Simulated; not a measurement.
# C2H7BO2: single points with varied inputs

Aim: run C2H7BO2 under a spread of inputs, and see what each costs and gives.

Method: the settings change from run to run; program: unnamed code, Gaussian basis.

### 1 The geometry

The structure was relaxed beforehand with PBE0-D4 in a triple-zeta def2 set.

SMILES `COBOC`, 12 atoms, charge 0, spin multiplicity 1.

Atoms are counted from 1 here; the program's logs count them from 0.

Bond lengths: C1–O2 1.409 Å, C1–H6 1.092 Å, C1–H7 1.094 Å, C1–H8 1.092 Å, O2–B3 1.357 Å, B3–O4 1.350 Å, B3–H9 1.200 Å, O4–C5 1.414 Å, C5–H10 1.092 Å, C5–H11 1.092 Å, C5–H12 1.091 Å. Angles: O2–C1–H6 109.3°, O2–C1–H7 111.6°, O2–C1–H8 109.3°, H6–C1–H7 109.0°, H6–C1–H8 108.6°, H7–C1–H8 109.0°, C1–O2–B3 121.4°, O2–B3–O4 121.0°, O2–B3–H9 121.3°, O4–B3–H9 117.7°, B3–O4–C5 122.5°, O4–C5–H10 108.8°, O4–C5–H11 108.8°, O4–C5–H12 112.0°, H10–C5–H11 108.6°, H10–C5–H12 109.3°, H11–C5–H12 109.3°.

### 2 LC-wPBE/cc-pVDZ

Set apart from the defaults: charge -1, multiplicity 2, the search for lower states set to light.

File in.yaml:

```yaml
crystal:
  periodic: [false, false, false]
  atoms:
    - {symbol: C, position_ang: [-1.901599, -0.489231, 0.724898]}
    - {symbol: O, position_ang: [-0.691712, 0.007305, 0.201146]}
    - {symbol: B, position_ang: [0.424851, -0.762242, 0.147735]}
    - {symbol: O, position_ang: [1.579178, -0.277003, -0.356509]}
    - {symbol: C, position_ang: [1.696771, 1.041730, -0.853310]}
    - {symbol: H, position_ang: [-2.675726, -0.437350, -0.044169]}
    - {symbol: H, position_ang: [-1.799691, -1.525894, 1.058830]}
    - {symbol: H, position_ang: [-2.208673, 0.129055, 1.571569]}
    - {symbol: H, position_ang: [0.421685, -1.894326, 0.545418]}
    - {symbol: H, position_ang: [2.470462, 1.563429, -0.285898]}
    - {symbol: H, position_ang: [2.003502, 0.996711, -1.900505]}
    - {symbol: H, position_ang: [0.757953, 1.592515, -0.775108]}
basis:
  gaussian: {orbitals: cc-pVDZ}
total_charge: -1
magnetization: {spin_polarized: true, initial_magnetization: 1}
hamiltonian: {xc: {name: LC-wPBE}}
scf: {lower_state_search: light}
output: {forces: true}
```

Run with:

```bash
$ dft run in.yaml --threads 4 --pin off --events-out ev --progress --plain --max-ram 10444MiB
```

The program printed:

```text
Functional definition: LC-wPBE
  name "LC-wPBE"
  cite "Vydrov & Scuseria, J. Chem. Phys. 125, 234109 (2006) doi:10.1063/1.2409292"
  cite "Heyd & Scuseria, J. Chem. Phys. 120, 7274 (2004) doi:10.1063/1.1668634"
  cite "Ernzerhof & Perdew, J. Chem. Phys. 109, 3313 (1998) doi:10.1063/1.476928"
  cite "Perdew, Burke & Ernzerhof, Phys. Rev. Lett. 77, 3865 (1996) doi:10.1103/PhysRevLett.77.3865"
  parent pbe
  parameter omega = 0.4/bohr
  exchange = pbe_x_sr(omega) + exact_x_lr(omega)
  correlation = pbe_c
1190 factors; their error is unknown
396 factors; integrals over basis functions are off by at most 2.1e-5 eV
mean field evaluation 1: about -6951.6829 eV, gradient 1.7e1 eV
mean field evaluation 2: about -6952.6748 eV, gradient 1.2e1 eV
mean field evaluation 4: about -6953.1814 eV, gradient 4.9e-1 eV
mean field evaluation 8: about -6953.1351 eV, gradient 1.2e-1 eV
mean field evaluation 16: about -6953.1353 eV, gradient 3.7e-4 eV
mean field -6953.13526092 eV, -255.5230078345 hartree, gradient 6.8e-5 eV, S^2 0.754300; 2 other end points of the search recorded, 0 dependent functions left out
the calculation of the forces begins
reference -6953.13526093 eV, -255.5230078347 hartree; 21, 20 occupied and 84, 85 virtual orbitals, 1190 factors
Total energy: -6953.13526093 eV, -255.5230078347 hartree
Atom 0 at    -1.901599    -0.489231     0.724898 Å, force     2.032986     0.715149    -0.838191 eV/Å
Atom 1 at    -0.691712     0.007305     0.201146 Å, force    -4.333333     2.323915     0.439569 eV/Å
Atom 2 at     0.424851    -0.762242     0.147735 Å, force    -0.432035    -3.866427     1.480712 eV/Å
Atom 3 at     1.579178    -0.277003    -0.356509 Å, force     3.624949     2.950557    -2.083703 eV/Å
Atom 4 at     1.696771     1.041730    -0.853310 Å, force    -0.314599    -2.193964     0.860386 eV/Å
Atom 5 at    -2.675726    -0.437350    -0.044169 Å, force    -0.512987    -0.078620    -0.279043 eV/Å
Atom 6 at    -1.799691    -1.525894     1.058830 Å, force     0.007247    -0.341092     0.117481 eV/Å
Atom 7 at    -2.208673     0.129055     1.571569 Å, force    -0.295061     0.185634     0.474723 eV/Å
Atom 8 at     0.421685    -1.894326     0.545418 Å, force     0.025358    -0.638799     0.216282 eV/Å
Atom 9 at     2.470462     1.563429    -0.285898 Å, force     0.377274     0.504578     0.211556 eV/Å
Atom 10 at     2.003502     0.996711    -1.900505 Å, force     0.138716     0.215431    -0.613389 eV/Å
Atom 11 at     0.757953     1.592515    -0.775108 Å, force    -0.318514     0.223637     0.013618 eV/Å
Dipole moment:    -0.403911     0.676280    -0.120466 e Å
```

Wall time 4.7 s (4 threads of Intel Xeon at 2.50GHz, shared host).

Largest force 5.117 eV/Å, ⟨S²⟩ 0.754.

### 3 B2GP-PLYP/STO-3G

Set apart from the defaults: unrestricted orbitals, density fitting with cc-pVTZ-jkfit.

in.yaml: that of step 2 with these lines changed.

```diff
@@ -16,7 +16,5 @@
 basis:
-  gaussian: {orbitals: cc-pVDZ}
-total_charge: -1
-magnetization: {spin_polarized: true, initial_magnetization: 1}
-hamiltonian: {xc: {name: LC-wPBE}}
-scf: {lower_state_search: light}
+  gaussian: {orbitals: STO-3G, fitting: {mean_field: cc-pVTZ-jkfit}}
+magnetization: {spin_polarized: true, initial_magnetization: 0}
+hamiltonian: {xc: {name: B2GP-PLYP}}
 output: {forces: true}
```

Same command.

The program printed:

```text
Functional definition: B2GP-PLYP
  name "B2GP-PLYP"
  cite "Karton, Tarnopolsky, Lamère, Schatz & Martin, J. Phys. Chem. A 112, 12868 (2008) doi:10.1021/jp801805p"
  cite "Becke, Phys. Rev. A 38, 3098 (1988) doi:10.1103/PhysRevA.38.3098"
  cite "Lee, Yang & Parr, Phys. Rev. B 37, 785 (1988) doi:10.1103/PhysRevB.37.785"
  parameter a = 0.65
  parameter c = 0.36
  exchange = (1 - a)*b88_x + a*exact_x
  correlation = (1 - c)*lyp_c + c*(mp2_os + mp2_ss)
605 factors; integrals over basis functions are off by at most 8.1e-4 eV
mean field evaluation 1: about -6852.2412 eV, gradient 1.6e1 eV
mean field evaluation 2: about -6852.2415 eV, gradient 1.6e1 eV
mean field evaluation 4: about -6853.9848 eV, gradient 8.2e-1 eV
mean field evaluation 8: about -6853.9905 eV, gradient 1.5e-2 eV
mean field -6853.99046724 eV, -251.8795038697 hartree, gradient 2.4e-6 eV, S^2 0.000000; 0 other end points of the search recorded, 0 dependent functions left out
5 core orbitals not correlated: weight in the atoms' cores, before any rotation towards them, 1.000 or more for the frozen orbitals, at most 0.000 for the correlated occupied ones
reference -6853.99056271 eV, -251.8795073781 hartree; 15, 15 occupied and 12, 12 virtual orbitals, 605 factors
second order -7.42325318 eV of doubles, -0.00000000 eV of singles
the calculation of the forces begins
mean field evaluation 16: about -6853.9905 eV, gradient 2.4e-6 eV
Total energy: -6856.66293386 eV, -251.9777152062 hartree
Atom 0 at    -1.901599    -0.489231     0.724898 Å, force    -0.368063    -0.658358     0.337493 eV/Å
Atom 1 at    -0.691712     0.007305     0.201146 Å, force     1.424042     1.328010    -0.877498 eV/Å
Atom 2 at     0.424851    -0.762242     0.147735 Å, force    -0.422747    -1.011438     0.476128 eV/Å
Atom 3 at     1.579178    -0.277003    -0.356509 Å, force     0.487557    -1.845745     0.506635 eV/Å
Atom 4 at     1.696771     1.041730    -0.853310 Å, force    -0.299868     0.653293    -0.142403 eV/Å
Atom 5 at    -2.675726    -0.437350    -0.044169 Å, force    -0.564112    -0.006145    -0.382023 eV/Å
Atom 6 at    -1.799691    -1.525894     1.058830 Å, force    -0.196121    -0.540532     0.246240 eV/Å
Atom 7 at    -2.208673     0.129055     1.571569 Å, force    -0.302066     0.311733     0.525246 eV/Å
Atom 8 at     0.421685    -1.894326     0.545418 Å, force     0.132024     0.729651    -0.293525 eV/Å
Atom 9 at     2.470462     1.563429    -0.285898 Å, force     0.433844     0.432194     0.264664 eV/Å
Atom 10 at     2.003502     0.996711    -1.900505 Å, force     0.174167     0.117314    -0.633209 eV/Å
Atom 11 at     0.757953     1.592515    -0.775108 Å, force    -0.498657     0.490024    -0.027748 eV/Å
Dipole moment:    -0.230260     0.191058    -0.000495 e Å
```

Wall time 2.9 s (4 threads of Intel Xeon at 2.50GHz, shared host).

Largest force 2.136 eV/Å, dipole 1.44 D, ⟨S²⟩ 0.000.

### 4 B3LYP5/def2-TZVP

in.yaml: that of step 3 with these lines changed.

```diff
@@ -16,5 +16,4 @@
 basis:
-  gaussian: {orbitals: STO-3G, fitting: {mean_field: cc-pVTZ-jkfit}}
-magnetization: {spin_polarized: true, initial_magnetization: 0}
-hamiltonian: {xc: {name: B2GP-PLYP}}
+  gaussian: {orbitals: def2-TZVP}
+hamiltonian: {xc: {name: B3LYP5}}
 output: {forces: true}
```

The command is unchanged.

The program printed:

```text
Functional definition: B3LYP5
  name "B3LYP5"
  cite "Stephens, Devlin, Chabalowski & Frisch, J. Phys. Chem. 98, 11623 (1994) doi:10.1021/j100096a001"
  cite "Becke, Phys. Rev. A 38, 3098 (1988) doi:10.1103/PhysRevA.38.3098"
  cite "Lee, Yang & Parr, Phys. Rev. B 37, 785 (1988) doi:10.1103/PhysRevB.37.785"
  cite "Vosko, Wilk & Nusair, Can. J. Phys. 58, 1200 (1980) doi:10.1139/p80-159"
  parameter a0 = 0.2
  parameter ax = 0.72
  parameter ac = 0.81
  exchange = (1 - a0 - ax)*slater_x + ax*b88_x + a0*exact_x
  correlation = (1 - ac)*vwn5_c + ac*lyp_c
1139 factors; their error is unknown
mean field evaluation 1: about -6950.6064 eV, gradient 6.9e1 eV
mean field evaluation 2: about -6941.6553 eV, gradient 9.8e1 eV
mean field evaluation 4: about -6959.7356 eV, gradient 4.0e0 eV
mean field evaluation 8: about -6959.7668 eV, gradient 7.1e-2 eV
mean field evaluation 16: about -6959.7571 eV, gradient 8.8e-5 eV
mean field -6959.75710848 eV, -255.7663562438 hartree, gradient 1.9e-5 eV, S^2 0.000000; 0 other end points of the search recorded, 0 dependent functions left out
the calculation of the forces begins
reference -6959.75739136 eV, -255.7663666394 hartree; 20, 20 occupied and 177, 177 virtual orbitals, 1139 factors
Total energy: -6959.75739136 eV, -255.7663666394 hartree
Atom 0 at    -1.901599    -0.489231     0.724898 Å, force    -0.363077    -0.095794     0.138888 eV/Å
Atom 1 at    -0.691712     0.007305     0.201146 Å, force     0.144377     0.102883    -0.078118 eV/Å
Atom 2 at     0.424851    -0.762242     0.147735 Å, force     0.060621    -0.232839     0.063690 eV/Å
Atom 3 at     1.579178    -0.277003    -0.356509 Å, force     0.068677    -0.241916     0.065087 eV/Å
Atom 4 at     1.696771     1.041730    -0.853310 Å, force     0.083021     0.361696    -0.151040 eV/Å
Atom 5 at    -2.675726    -0.437350    -0.044169 Å, force    -0.000996    -0.001452     0.015717 eV/Å
Atom 6 at    -1.799691    -1.525894     1.058830 Å, force    -0.020983     0.025940    -0.002964 eV/Å
Atom 7 at    -2.208673     0.129055     1.571569 Å, force    -0.008305    -0.010267    -0.008960 eV/Å
Atom 8 at     0.421685    -1.894326     0.545418 Å, force     0.001691     0.081745    -0.028850 eV/Å
Atom 9 at     2.470462     1.563429    -0.285898 Å, force    -0.005534     0.002407    -0.013222 eV/Å
Atom 10 at     2.003502     0.996711    -1.900505 Å, force     0.001198     0.010798     0.009999 eV/Å
Atom 11 at     0.757953     1.592515    -0.775108 Å, force     0.039311    -0.003201    -0.010226 eV/Å
Dipole moment:    -0.272703     0.152572     0.025242 e Å
```

Run time: 4.6 s. Hardware: 4 threads of Intel Xeon at 2.50GHz, shared host.

Largest force 0.401 eV/Å, dipole 1.51 D.

### 5 wB97X/aug-cc-pVDZ

in.yaml: that of step 4 with these lines changed.

```diff
@@ -16,4 +16,4 @@
 basis:
-  gaussian: {orbitals: def2-TZVP}
-hamiltonian: {xc: {name: B3LYP5}}
+  gaussian: {orbitals: aug-cc-pVDZ}
+hamiltonian: {xc: {name: wB97X}}
 output: {forces: true}
```

Same command.

The program printed:

```text
Functional definition: wB97X
  name "wB97X"
  cite "Chai & Head-Gordon, J. Chem. Phys. 128, 084106 (2008) doi:10.1063/1.2834918"
  cite "Becke, J. Chem. Phys. 107, 8554 (1997) doi:10.1063/1.475007"
  parameter omega = 0.3/bohr
  parameter cx = 0.157706
  parameter cx1 = 0.726479
  parameter cx2 = 1.04760
  parameter cx3 = -5.70635
  parameter cx4 = 13.2794
  parameter css1 = -4.33879
  parameter css2 = 18.2308
  parameter css3 = -31.7430
  parameter css4 = 17.2901
  parameter cos1 = 2.37031
  parameter cos2 = -11.3995
  parameter cos3 = 6.58405
  parameter cos4 = -3.78132
  # The coefficients of nought are those of the uniform gas.
  exchange = spin_sum(e_x_unif_sr(omega)*poly(b97_u_x, 1 - cx, cx1, cx2, cx3, cx4)) + cx*exact_x_sr(omega)
      + exact_x_lr(omega)
  correlation = spin_sum(e_c_pw_same_spin*poly(b97_u_same, 1, css1, css2, css3, css4))
      + integral(e_c_pw_opposite_spin*poly(b97_u_opposite, 1, cos1, cos2, cos3, cos4))
1457 factors; their error is unknown
703 factors; integrals over basis functions are off by at most 4.8e-6 eV
mean field evaluation 1: about -6953.6011 eV, gradient 5.5e1 eV
mean field evaluation 2: about -6954.4827 eV, gradient 5.5e1 eV
mean field evaluation 4: about -6959.4822 eV, gradient 1.8e0 eV
mean field evaluation 8: about -6959.4900 eV, gradient 9.1e-2 eV
mean field evaluation 16: about -6959.4795 eV, gradient 9.7e-5 eV
mean field -6959.47951732 eV, -255.7561549570 hartree, gradient 2.8e-5 eV, S^2 0.000000; 0 other end points of the search recorded, 0 dependent functions left out
the calculation of the forces begins
reference -6959.47945194 eV, -255.7561525541 hartree; 20, 20 occupied and 158, 158 virtual orbitals, 1457 factors
Total energy: -6959.47945194 eV, -255.7561525541 hartree
Atom 0 at    -1.901599    -0.489231     0.724898 Å, force    -0.119364    -0.064523     0.057443 eV/Å
Atom 1 at    -0.691712     0.007305     0.201146 Å, force    -0.032787     0.365314    -0.118837 eV/Å
Atom 2 at     0.424851    -0.762242     0.147735 Å, force    -0.015611    -0.236922     0.087128 eV/Å
Atom 3 at     1.579178    -0.277003    -0.356509 Å, force     0.330579    -0.162069    -0.038697 eV/Å
Atom 4 at     1.696771     1.041730    -0.853310 Å, force     0.007786     0.136692    -0.050286 eV/Å
Atom 5 at    -2.675726    -0.437350    -0.044169 Å, force    -0.131978     0.010066    -0.150130 eV/Å
Atom 6 at    -1.799691    -1.525894     1.058830 Å, force     0.022533    -0.194367     0.061686 eV/Å
Atom 7 at    -2.208673     0.129055     1.571569 Å, force    -0.043608     0.117298     0.156210 eV/Å
Atom 8 at     0.421685    -1.894326     0.545418 Å, force    -0.013233    -0.125981     0.048278 eV/Å
Atom 9 at     2.470462     1.563429    -0.285898 Å, force     0.137814     0.084317     0.115188 eV/Å
Atom 10 at     2.003502     0.996711    -1.900505 Å, force     0.049341    -0.022815    -0.190740 eV/Å
Atom 11 at     0.757953     1.592515    -0.775108 Å, force    -0.191472     0.092991     0.022756 eV/Å
Dipole moment:    -0.278172     0.142801     0.030249 e Å
```

It took 13 s on 4 threads of Intel Xeon at 2.50GHz, shared host; peak memory 0.63 GiB.

Largest force 0.386 eV/Å, dipole 1.51 D.

### 6 wPBEh/cc-pVTZ

Set apart from the defaults: atoms shaken by 0.08 Å, density fitting with def2-universal-jkfit.

File in.yaml:

```yaml
crystal:
  periodic: [false, false, false]
  atoms:
    - {symbol: C, position_ang: [-1.978240, -0.433393, 0.664177]}
    - {symbol: O, position_ang: [-0.588053, -0.082255, 0.173779]}
    - {symbol: B, position_ang: [0.486902, -0.779502, 0.195745]}
    - {symbol: O, position_ang: [1.494658, -0.307912, -0.390777]}
    - {symbol: C, position_ang: [1.717665, 0.965616, -0.855698]}
    - {symbol: H, position_ang: [-2.581398, -0.365799, 0.087943]}
    - {symbol: H, position_ang: [-1.798146, -1.393527, 1.182357]}
    - {symbol: H, position_ang: [-2.178451, 0.255964, 1.645119]}
    - {symbol: H, position_ang: [0.424534, -1.812392, 0.483961]}
    - {symbol: H, position_ang: [2.587016, 1.520499, -0.290553]}
    - {symbol: H, position_ang: [2.000033, 0.893445, -1.936411]}
    - {symbol: H, position_ang: [0.676855, 1.628952, -0.852099]}
basis:
  gaussian: {orbitals: cc-pVTZ, fitting: {mean_field: def2-universal-jkfit}}
hamiltonian: {xc: {name: wPBEh}}
output: {forces: true}
```

Launched as before.

The program printed:

```text
Functional definition: wPBEh
  name "wPBEh"
  cite "Heyd, Scuseria & Ernzerhof, J. Chem. Phys. 118, 8207 (2003) doi:10.1063/1.1564060"
  cite "Krukau, Vydrov, Izmaylov & Scuseria, J. Chem. Phys. 125, 224106 (2006) doi:10.1063/1.2404663"
  cite "Heyd & Scuseria, J. Chem. Phys. 120, 7274 (2004) doi:10.1063/1.1668634"
  cite "Ernzerhof & Perdew, J. Chem. Phys. 109, 3313 (1998) doi:10.1063/1.476928"
  cite "Perdew, Burke & Ernzerhof, Phys. Rev. Lett. 77, 3865 (1996) doi:10.1103/PhysRevLett.77.3865"
  parent pbe
  parameter a = 0.25
  parameter omega = 0.11/bohr
  exchange = wpbe_x - a*pbe_x_sr(omega) + a*exact_x_sr(omega)
  correlation = pbe_c
505 factors; integrals over basis functions are off by at most 1.1e0 eV
505 factors; integrals over basis functions are off by at most 1.8e-7 eV
mean field evaluation 1: about -6943.9371 eV, gradient 6.5e1 eV
mean field evaluation 2: about -6937.7507 eV, gradient 8.6e1 eV
mean field evaluation 4: about -6952.1103 eV, gradient 4.1e0 eV
mean field evaluation 8: about -6952.1383 eV, gradient 1.9e-1 eV
mean field -6952.13834801 eV, -255.4863719609 hartree, gradient 5.7e-5 eV, S^2 0.000000; 0 other end points of the search recorded, 0 dependent functions left out
the calculation of the forces begins
reference -6952.13839159 eV, -255.4863735622 hartree; 20, 20 occupied and 228, 228 virtual orbitals, 505 factors
Total energy: -6952.13839159 eV, -255.4863735622 hartree
Atom 0 at    -1.978240    -0.433393     0.664177 Å, force    16.524956    -0.386751    16.420674 eV/Å
Atom 1 at    -0.588053    -0.082255     0.173779 Å, force    -6.656544     2.967985     0.499662 eV/Å
Atom 2 at     0.486902    -0.779502     0.195745 Å, force    -2.159177    -0.629878     0.347116 eV/Å
Atom 3 at     1.494658    -0.307912    -0.390777 Å, force     5.662882     1.226745    -1.646698 eV/Å
Atom 4 at     1.717665     0.965616    -0.855698 Å, force    -1.121573     3.038889    -0.796982 eV/Å
Atom 5 at    -2.581398    -0.365799     0.087943 Å, force   -12.950282     1.386329   -13.092170 eV/Å
Atom 6 at    -1.798146    -1.393527     1.182357 Å, force    -0.834257    -0.024057    -0.807060 eV/Å
Atom 7 at    -2.178451     0.255964     1.645119 Å, force     0.288898    -1.155403    -2.662802 eV/Å
Atom 8 at     0.424534    -1.812392     0.483961 Å, force     0.294848    -3.947844     1.502914 eV/Å
Atom 9 at     2.587016     1.520499    -0.290553 Å, force    -1.797758    -1.115746    -0.879360 eV/Å
Atom 10 at     2.000033     0.893445    -1.936411 Å, force    -0.024583     0.134209     0.843678 eV/Å
Atom 11 at     0.676855     1.628952    -0.852099 Å, force     2.772591    -1.494477     0.271027 eV/Å
Dipole moment:    -0.318019     0.128288     0.080964 e Å
```

Wall time 5.5 s (4 threads of Intel Xeon at 2.50GHz, shared host).

Largest force 23.299 eV/Å, dipole 1.69 D.

### 7 PBE0-DH/ANO-RCC-VTZP

Set apart from the defaults: atoms shaken by 0.03 Å, a point charge of 1.00 e beside it.

File in.yaml:

```yaml
crystal:
  periodic: [false, false, false]
  atoms:
    - {symbol: C, position_ang: [-1.857639, -0.437777, 0.747927]}
    - {symbol: O, position_ang: [-0.739915, 0.036957, 0.160798]}
    - {symbol: B, position_ang: [0.385187, -0.746808, 0.187561]}
    - {symbol: O, position_ang: [1.568441, -0.254913, -0.349611]}
    - {symbol: C, position_ang: [1.650418, 1.041755, -0.848908]}
    - {symbol: H, position_ang: [-2.673186, -0.460660, -0.061672]}
    - {symbol: H, position_ang: [-1.843222, -1.454682, 1.064679]}
    - {symbol: H, position_ang: [-2.219754, 0.115334, 1.583475]}
    - {symbol: H, position_ang: [0.387595, -1.833704, 0.584206]}
    - {symbol: H, position_ang: [2.477000, 1.552637, -0.266471]}
    - {symbol: H, position_ang: [1.999387, 1.039719, -1.981945]}
    - {symbol: H, position_ang: [0.773163, 1.577195, -0.819664]}
basis:
  gaussian: {orbitals: ANO-RCC-VTZP, point_charges: [{charge: 1.00, position_ang: [6.463, 0.238, 0.894]}]}
hamiltonian: {xc: {name: PBE0-DH}}
output: {forces: true}
```

Same command.

The program printed:

```text
Functional definition: PBE0-DH
  name "PBE0-DH"
  cite "Brémond & Adamo, J. Chem. Phys. 135, 024106 (2011) doi:10.1063/1.3604569"
  cite "Perdew, Burke & Ernzerhof, Phys. Rev. Lett. 77, 3865 (1996) doi:10.1103/PhysRevLett.77.3865"
  parameter a = 1/2
  parameter c = 1/8
  exchange = (1 - a)*pbe_x + a*exact_x
  correlation = (1 - c)*pbe_c + c*(mp2_os + mp2_ss)
1424 factors; integrals over basis functions are off by at most 1.1e-3 eV
mean field evaluation 1: about -6950.0786 eV, gradient 5.1e1 eV
mean field evaluation 2: about -6950.5229 eV, gradient 5.1e1 eV
mean field evaluation 4: about -6955.3228 eV, gradient 6.0e0 eV
mean field evaluation 8: about -6955.3981 eV, gradient 4.8e-1 eV
mean field evaluation 16: about -6955.3985 eV, gradient 2.0e-4 eV
mean field -6955.39847954 eV, -255.6061795848 hartree, gradient 8.2e-6 eV, S^2 0.000000; 0 other end points of the search recorded, 0 dependent functions left out
5 core orbitals not correlated: weight in the atoms' cores, before any rotation towards them, 1.000 or more for the frozen orbitals, at most 0.000 for the correlated occupied ones
reference -6955.39851484 eV, -255.6061808819 hartree; 15, 15 occupied and 228, 228 virtual orbitals, 1424 factors
second order -30.68246055 eV of doubles, -0.00000000 eV of singles
the calculation of the forces begins
Total energy: -6959.23382241 eV, -255.7471258354 hartree
Relativity: scalar
Atom 0 at    -1.857639    -0.437777     0.747927 Å, force    -3.898007    -0.863399    -1.773199 eV/Å
Atom 1 at    -0.739915     0.036957     0.160798 Å, force     2.991089    -0.154723    -0.050257 eV/Å
Atom 2 at     0.385187    -0.746808     0.187561 Å, force     0.390253     1.918919    -1.272645 eV/Å
Atom 3 at     1.568441    -0.254913    -0.349611 Å, force    -1.217469    -0.808601     0.562908 eV/Å
Atom 4 at     1.650418     1.041755    -0.848908 Å, force     3.967439    -0.334565    -1.927553 eV/Å
Atom 5 at    -2.673186    -0.460660    -0.061672 Å, force     0.863638     0.332816     1.343691 eV/Å
Atom 6 at    -1.843222    -1.454682     1.064679 Å, force     0.680805    -0.932381     0.293117 eV/Å
Atom 7 at    -2.219754     0.115334     1.583475 Å, force     0.018694     0.880457     0.447468 eV/Å
Atom 8 at     0.387595    -1.833704     0.584206 Å, force     0.018741    -0.743300     0.415059 eV/Å
Atom 9 at     2.477000     1.552637    -0.266471 Å, force    -1.083784    -0.205004    -0.710537 eV/Å
Atom 10 at     1.999387     1.039719    -1.981945 Å, force    -0.678061    -0.209192     2.324377 eV/Å
Atom 11 at     0.773163     1.577195    -0.819664 Å, force    -1.989363     1.146135     0.368557 eV/Å
Dipole moment:    -0.454414     0.063111     0.068905 e Å
```

Wall time 56 s (4 threads of Intel Xeon at 2.50GHz, shared host); peak memory 0.99 GiB.

Largest force 4.424 eV/Å, dipole 2.23 D.

[end of part 1 of 2]
